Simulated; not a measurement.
# RbH3O2: one candidate structure

Where does RbH3O2 go from the start given, structure listed in a database for this formula (Cmc2_1, No. 36)?

Program: an electronic-structure code. Level of theory: DFT PBE, scalar-relativistic, plane waves, PAW. These are calculated values, not measurements.

## 1. The structure to begin with

The structure is orthorhombic, space group Cmc2_1 (No. 36). Conventional cell: a = 4.221 Å, b = 10.875 Å, c = 5.940 Å, α = 90.00°, β = 90.00°, γ = 90.00°. Rb (site symmetry m) has 10 H at 2.91 to 3.16 Å and 10 O at 2.92 to 3.45 Å in its first shell of neighbours. Around H (site symmetry m) lie 1 O at 0.97 Å. H (site symmetry 1) is surrounded by 1 O at 1.02 Å. O (site symmetry m) is surrounded by 2 H at 1.02 Å. O (site symmetry m) has 1 H at 0.97 Å in its first shell of neighbours.

Coordinates:

```xyz
12
Lattice="2.1105 -5.4373 0.0000 2.1105 5.4373 0.0000 0.0000 0.0000 5.9398" Properties=species:S:1:pos:R:3 pbc="T T T"
Rb    2.1105    3.7661    1.5718
Rb    2.1105   -3.7661    4.5417
H     2.1105   -0.1130    0.1283
H     2.1105    0.1130    3.0982
H     0.8147    1.1734    1.7786
H     3.4063   -1.1734    4.7485
H     0.8147   -1.1734    4.7485
H     3.4063    1.1734    1.7786
O     2.1105    3.7125    4.4871
O     2.1105   -0.3632    5.1294
O     2.1105   -3.7125    1.5172
O     2.1105    0.3632    2.1595
```

## 2. Probe: one point at the start

File input.yaml:

```yaml
crystal:
  lattice:
    - [2.110517715, -5.43728332, 0.0]
    - [2.110517715, 5.43728332, 0.0]
    - [0.0, 0.0, 5.93979116]
  atoms:
    - { symbol: Rb, position: [0.15367995, 0.84632005, 0.26461594] }
    - { symbol: Rb, position: [0.84632005, 0.15367995, 0.76461594] }
    - { symbol: H, position: [0.51038996, 0.48961004, 0.02159986] }
    - { symbol: H, position: [0.48961004, 0.51038996, 0.52159986] }
    - { symbol: H, position: [0.08510557, 0.30091466, 0.2994454] }
    - { symbol: H, position: [0.91489443, 0.69908534, 0.7994454] }
    - { symbol: H, position: [0.30091466, 0.08510557, 0.7994454] }
    - { symbol: H, position: [0.69908534, 0.91489443, 0.2994454] }
    - { symbol: O, position: [0.15861019, 0.84138981, 0.75543227] }
    - { symbol: O, position: [0.53339787, 0.46660213, 0.86356013] }
    - { symbol: O, position: [0.84138981, 0.15861019, 0.25543227] }
    - { symbol: O, position: [0.46660213, 0.53339787, 0.36356013] }
basis:
  ecutwfc: 420
kpoints:
  mp_grid: { grid: [4, 4, 4] }
hamiltonian:
  xc: pbe
scf:
  occupations: { method: gaussian, width: 0.1 }
  lower_state_search: "off"
output:
  forces: true
  stress: true
  eigenvalues: true
```

The run is started by

```
dft run input.yaml --threads 1 --pin off --max-ram 2560MiB --backend cpu --events-out ev --progress --plain --runs-dir out
```

The program printed:

```text
Warning: RAYON_NUM_THREADS=1 ignored (pool sized by the plan → 1); use --threads N
Engine: dft, aarch64-unknown-linux-gnu
Pseudopotentials: kind: paw
Pseudopotential: Rb, paw, valence charge 9, recommended cutoff 420 eV (normal), Rb.paw
Pseudopotential: H, paw, valence charge 1, recommended cutoff 420 eV (normal), H.paw
Pseudopotential: O, paw, valence charge 6, recommended cutoff 420 eV (normal), O.paw
Functional definition: PBE
  parameter kappa = 0.804
  parameter beta = 0.06672455060314922
  exchange = pbe_x(kappa = kappa, mu = beta*pi^2/3)
  correlation = pbe_c(beta = beta)
Crystal: 12 atoms, lattice volume = 136.324 Å³
Basis set: ecut = 420 eV, 2619 PW (Γ), exchange–correlation on 80×80×80 points (8 copies of the dense FFT grid, shifted against one another)
Bands: 36, of which v1, the nominal top of the filled ones, is band 24 counted from 1 (23 counted from 0)
Symmetry: 4 space group operations
Space group: Cmc21 (ITA 36), of the structure as read, at distance tolerance 5.1e-5 Å
k-points: 21 of 64 (time reversal used)
Non-local potential: Rb, projectors of the file, l = 0: 3, l = 1: 2, l = 2: 2
Non-local potential: H, projectors of the file, l = 0: 2, l = 1: 1
Non-local potential: O, projectors of the file, l = 0: 2, l = 1: 2, l = 2: 1
PAW form: soft (Blöchl's): semilocal exchange-correlation on the pseudo side does not see the compensation charge
PAW one-centre angular grid: Rb, 110 points (default); XC on 64 Gauss nodes
PAW one-centre angular grid: H, 110 points (default); XC on 64 Gauss nodes
PAW one-centre angular grid: O, 110 points (default); XC on 64 Gauss nodes
Initial density: superposition of atomic densities (neutral atoms: chi_scale 0, normalization atom), corrected by the library's trained network
Initial wavefunctions: pseudopotential atomic-orbital guess
Functional: x = pbe(κ = 0.804, μ = 0.2195149727645171), c = pbe(β = 0.06672455060314922)
SCF iter   1: F=—  HF=-8904.385517 eV  |F-HF|=—  |Δ(HF+E_count)|=         —  Δρ=2.63e-3  dr2=5.24e-3  ethr=1.77e-3  ⟨swp⟩=7.7  Hψ=4180  notcnv=0  defer=13
preconditioner: auto → Resta (q_TF=auto, 2.293 Å⁻¹)  ε∞=2.7  [insulator: Δε(μ)=4.546 eV  Ē_g=15.992 eV  σ=0.100 eV  W_gap=1.00  n_scr=26 (ndim 8)  ℏωp=21.1 eV  f_vac=0.073  D(μ)=0.00/eV (n_scr^D=0)  ε∞_Penn≈2.7]
SCF iter   2: F=—  HF=-8904.383492 eV  |F-HF|=—  |Δ(HF+E_count)|=   2.03e-3  Δρ=1.22e-3  dr2=1.11e-3  ethr=1.09e-5  ⟨swp⟩=3.5  Hψ=1660  notcnv=0  defer=16
SCF iter   3: F=—  HF=-8904.383260 eV  |F-HF|=—  |Δ(HF+E_count)|=   2.32e-4  Δρ=5.20e-4  dr2=2.84e-4  ethr=2.30e-6  ⟨swp⟩=2.0  Hψ=839  notcnv=0
automatic band count: iteration 3 solves 32 bands in place of 36: the levels show a gap, and the empty bands left out lie too high to hold charge; the band table lists the bands solved (type scf.n_extra_bands for more)
SCF iter   4: F=—  HF=-8904.383322 eV  |F-HF|=—  |Δ(HF+E_count)|=   6.24e-5  Δρ=9.64e-5  dr2=1.39e-5  ethr=5.92e-7  ⟨swp⟩=2.0  Hψ=1053  notcnv=0
SCF iter   5: F=—  HF=-8904.383168 eV  |F-HF|=—  |Δ(HF+E_count)|=   1.54e-4  Δρ=5.66e-5  dr2=3.61e-6  ethr=2.89e-8  ⟨swp⟩=2.3  Hψ=1262  notcnv=0
SCF iter   6: F=—  HF=-8904.383170 eV  |F-HF|=—  |Δ(HF+E_count)|=   1.48e-6  Δρ=3.32e-5  dr2=1.19e-6  ethr=7.52e-9  ⟨swp⟩=2.9  Hψ=1116  notcnv=0
SCF iter   7: F=-8904.383170 eV  HF=-8904.383170 eV  |F-HF|=3.33e-9  |Δ(HF+E_count)|=   1.60e-7  Δρ=7.02e-6  dr2=5.77e-8  ethr=2.08e-10  ⟨swp⟩=7.7  Hψ=3465  notcnv=0
SCF 1 converged in 7 iterations: F = -8904.383170 eV  dr2 = 5.77e-8
SCF converged after 7 iterations
Free energy (F): -8904.383170 eV
Harris-Foulkes:  -8904.383170 eV  (|F-HF|=3.33e-9)
Internal energy: -8904.383170 eV  (E = F + TS)
E sigma→0 (E₀):  -8904.383170 eV
Fermi energy:    4.511896 eV
--- Per-component energies (eV) ---
  E_band       = -292.849611
  E_kinetic    = 1175.797096
  E_local      = -2862.912448  (includes V_loc(G=0)·N_el)
  E_nonlocal   = 548.968208
  E_hartree    = 895.758368
  E_xc         = -613.073312
  E_vxc        = -723.723256  (∫ρ·V_xc dr)
  E_paw        = -5873.022983  (= ΣΔE_a)
  E_vpaw       = -222.506765  (= ΣTr[D̂ρ^β])
  E_aug_tail   = 0.002892  (compensation charges beyond the density's cutoff)
  E_ewald      = -2175.900991
  E_smearing   = -0.000000  (= −TS)
  E_closure    = 0.000000  (closes the sum)
  Σ components = -8904.383170   (vs F -8904.383170, Δ=0.00e0)
--- Forces (eV/Å), atoms counted from 1 ---
  atom   1  Rb     0.00000000    -0.00844521     0.02927933
  atom   2  Rb     0.00000000     0.00844521     0.02927933
  atom   3  H      0.00000000     0.05249900     0.24063251
  atom   4  H      0.00000000    -0.05249900     0.24063251
  atom   5  H      0.20181205    -0.16511044     0.08577426
  atom   6  H     -0.20181205     0.16511044     0.08577426
  atom   7  H      0.20181205     0.16511044     0.08577426
  atom   8  H     -0.20181205    -0.16511044     0.08577426
  atom   9  O     -0.00000000    -0.37933729    -0.18304202
  atom  10  O     -0.00000000    -0.01449320    -0.25841942
  atom  11  O     -0.00000000     0.37933729    -0.18304202
  atom  12  O     -0.00000000     0.01449320    -0.25841942
  max |Σ_I F_I| component: 2.14e-6 eV/Å
--- Stress (GPa, compression-positive) ---
        2.844671       0.000000       0.000000
        0.000000       2.584256       0.000000
        0.000000       0.000000       2.328197
  P = ⅓ Tr σ = 2.5857 GPa (25.857 kbar)
--- Band table (eV; the first three rows and the last of 21) ---
  k-point 0: bands = ["-22.1749", "-22.1200", "-16.2297", "-16.1722", "-14.4211", "-14.1014", "-6.5550", "-6.4429", "-6.2647", "-6.2372", "-6.1984", "-6.1058", "-4.2799", "-4.1457", "-2.9853", "-1.4403", "-0.5970", "-0.0486", "1.2647", "1.3411", "1.7817", "1.9764", "2.1573", "2.2107", "6.7854", "9.5256", "10.1860", "10.5922", "10.7660", "11.2853", "11.7133", "12.0449"]
  k-point 1: bands = ["-22.1658", "-22.1270", "-16.2286", "-16.1885", "-14.3778", "-14.1515", "-6.4545", "-6.4241", "-6.2766", "-6.2122", "-6.1742", "-6.1185", "-4.2732", "-4.1775", "-2.7509", "-1.6466", "-0.6174", "-0.2668", "1.1266", "1.1825", "1.8457", "2.0047", "2.1327", "2.1393", "7.3378", "9.6097", "9.8990", "10.3824", "10.5805", "11.5635", "11.9102", "12.2018"]
  k-point 2: bands = ["-22.1454", "-22.1454", "-16.2161", "-16.2161", "-14.2680", "-14.2680", "-6.3824", "-6.3824", "-6.2146", "-6.2146", "-6.1591", "-6.1591", "-4.2377", "-4.2377", "-2.1852", "-2.1852", "-0.5650", "-0.5650", "1.0235", "1.0235", "1.9871", "1.9871", "2.0706", "2.0706", "8.5534", "8.5534", "9.9198", "9.9198", "11.5213", "11.5213", "12.0470", "12.0470"]
  k-point 20: bands = ["-22.1418", "-22.1418", "-16.2390", "-16.2390", "-14.2631", "-14.2631", "-6.3273", "-6.3273", "-6.2228", "-6.2228", "-6.1668", "-6.1668", "-4.1118", "-4.1118", "-2.1823", "-2.1823", "-0.5963", "-0.5963", "0.9077", "0.9077", "1.9013", "1.9013", "1.9602", "1.9602", "9.3627", "9.3627", "9.8874", "9.8874", "10.4467", "10.4467", "11.9900", "11.9900"]
```

It took 8.3 s on 1 thread of Arm Neoverse V2, shared host; peak memory 0.35 GiB.

The probe gives pressure 2.6 GPa, largest force 0.42 eV/Å, gap on this mesh 4.55 eV. By this gap the next run takes a mesh of 6×6×4 and a smearing of 0.02 eV.

(Continued in part 2 of 4.)
